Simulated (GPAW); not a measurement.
Runs of GPAW 26.7.0 on ScF3. It takes space group Pm-3m (No. 221, cubic). Conventional cell: a = 4.012 Å, b = 4.012 Å, c = 4.012 Å, α = 90.00°, β = 90.00°, γ = 90.00°. Around Sc (site symmetry m-3m) lie 6 F at 2.01 Å. F (site symmetry 4/mmm) has 2 Sc at 2.01 Å as nearest neighbours. 

| task | level | cell | k mesh | cutoff (eV) | smearing | maxiter | convergence | displacement | relaxed first | response ecut | gap on the mesh (eV) | pressure (GPa) |
| --- | --- | --- | --- | --- | --- | --- | --- | --- | --- | --- | --- | --- |
| Born charges | revPBE+D3(BJ) | atoms relaxed | 4 × 4 × 4 | 680 | fermi-dirac 0.01 eV | 150 | density=1e-06 eigenstates=1e-09 | 0.02 | ions | - | 6.37 | 3.7 |
| electron localisation function | revPBE | as given | 4 × 4 × 4 | 680 | fermi-dirac 0.01 eV | 150 | - | - | - | - | 6.37 | (a) |
| single point | LDA | as given | 6 × 6 × 6 | 600 | fermi-dirac 0.05 eV | 120 | default | - | - | - | 6.20 | -3.5 |
| dielectric tensor | LDA | as given | 6 × 6 × 6 | 600 | fermi-dirac 0.001 eV | 150 | - | - | - | 80 eV | 6.20 | - |

Alike in all rows: potentials or basis the program's PAW data sets (release 1.2.1) made for this functional, pw; no spin polarisation.

Question: Fill in the values left out.

Answer: (a) 5.7.

Run times: 4 timed runs behind this (inputs of 4 atoms) took 10 s to 12 min of wall time each, on one thread of various Arm Neoverse and Intel Xeon processors. Of these: LDA single point, 24 s. The hosts were shared with other jobs, which can slow a run.
